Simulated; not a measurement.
# TeAs: the effect of exact exchange

Crystal: TeAs.

```
CELL_PARAMETERS angstrom
0.00000 2.96767 2.96767
2.96767 0.00000 2.96767
2.96767 2.96767 0.00000
ATOMIC_POSITIONS crystal
Te 0.50000 0.50000 0.50000
As 0.00000 0.00000 0.00000
```

The cell comes from a database or a generator and needn't be the stable form of this composition.

Alike in all runs:

| Item | Value |
| --- | --- |
| Program | unnamed code |
| Task | single point |
| Functional | HSE06 form with a typed share of exact exchange |
| Potentials or basis | built-in PAW |
| Cutoff | 420 eV (not typed: the program's choice for these potentials) |
| k mesh | 4 × 4 × 4 |
| Occupations | fermi-dirac, width 0.05 eV |
| Spin | no spin polarisation |

Problem. One run gave: pressure -1.7 GPa. Which exact exchange did it use?
A. 0.5
B. 0.05
C. 0.3
D. 0.2
E. 0.15

Solution. E.

```csv
exact exchange,pressure (GPa)
0.05,-0.6
0.1,-1.1
0.15,-1.7
0.2,-2.2
0.25,-2.7
0.3,-3.2
0.4,-4.1
0.5,-5.1
```

Caveats: all runs use coarse meshes; the PAW data sets come from PBE, with cores solved anew for the run's functional, which leaves a small shift of forces and pressure; the thresholds are loose for stress.

Timing: 8 timed runs behind this (inputs of 2 atoms) took 10 to 18 s of wall time each (median 16 s), on 2 threads of Arm Neoverse V2 or Intel Xeon Platinum 8259CL (Skylake/Cascade Lake). The hosts were shared with other jobs. The program was a development build.
